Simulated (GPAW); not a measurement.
## CuI2 in GPAW: convergence with convergence criteria

Input of the first run (convergence criteria density=0.001 energy=0.01 eigenstates=0.0001); the others differ in this setting and in those tied to it:

File run.py:

```python
from ase import Atoms
from ase.dft.bandgap import bandgap
from ase.io import write
from ase.units import GPa
from gpaw import GPAW, PW

atoms = Atoms(['I', 'I', 'Cu'],
              cell=[[5.200384, 0.0, 0.0],
                    [0.0, 5.200384, 0.0],
                    [0.0, 0.0, 4.54417]],
              scaled_positions=[[0.5, 0.0, 0.0],
                                [0.0, 0.5, 0.0],
                                [0.0, 0.0, 0.0]],
              pbc=True)

calc = GPAW(mode=PW(600),
            xc='PBE',
            kpts={'size': (4, 4, 5), 'gamma': True},
            occupations={'name': 'fermi-dirac', 'width': 0.05},
            nbands=25,
            convergence={'density': 0.001, 'energy': 0.01, 'eigenstates': 0.0001},
            maxiter=100,
            txt='gpaw.txt')
atoms.calc = calc
energy = atoms.get_potential_energy()
forces = atoms.get_forces()
stress = atoms.get_stress()
calc.write('gs.gpw')
write('result.traj', atoms)
print(f'Energy: {energy:.6f} eV')
print('Forces (eV/A):')
print(forces.round(4))
print('Stress (GPa):', (stress / GPa).round(3))
print('Fermi level:', round(calc.get_fermi_level(), 4), 'eV')
print(f'Gap: {bandgap(calc)[0]:.4f} eV, direct: {bandgap(calc, direct=True)[0]:.4f} eV')
```

Potentials or basis: GPAW PAW data sets (gpaw-data 1.2.1), pw.

Launch:

```sh
$ OMP_NUM_THREADS=1 python run.py
```

The cell comes from a database or a generator and needn't be the stable form of this composition.

Hardware: 1 thread of Intel(R) Xeon(R) Platinum 8259CL CPU @ 2.50GHz (Skylake/Cascade Lake) (shared host).

```csv
convergence criteria,"energy less the tightest run, at zero smearing (meV/atom)",SCF cycles,CPU time (s),peak memory (GiB)
density=0.001 energy=0.01 eigenstates=0.0001,0.00,8,31,0.2
default,0.00,10,38,0.2
density=1e-05 energy=1e-05,0.00,11,38,0.2
density=1e-05 forces=0.0001,0.00,12,43,0.2
density=1e-06 energy=1e-06 eigenstates=1e-10,0.00,12,43,0.21
```

Against the tightest run, the energy stays within 1 meV/atom from density=0.001 energy=0.01 eigenstates=0.0001 on. The tightest run that finished is the yardstick and may itself not be fully converged.

Caveat, for the tightest run too: with this Cu data set, volumes or pressures lay over 1.5 % or 2 GPa off other programs in two to four cells of ten; this functional lacks dispersion, which binds the layers, so the pressure and a relaxed spacing across them are unreliable; an odd number of electrons without spin polarisation forces a metal; a magnetic or distorted state may lie lower; the run has no spin polarisation; semilocal functionals often make such compounds metallic where correlation or magnetic order opens a gap, which also shifts bond lengths. Spin-orbit coupling is left out, which matters for the levels of I.
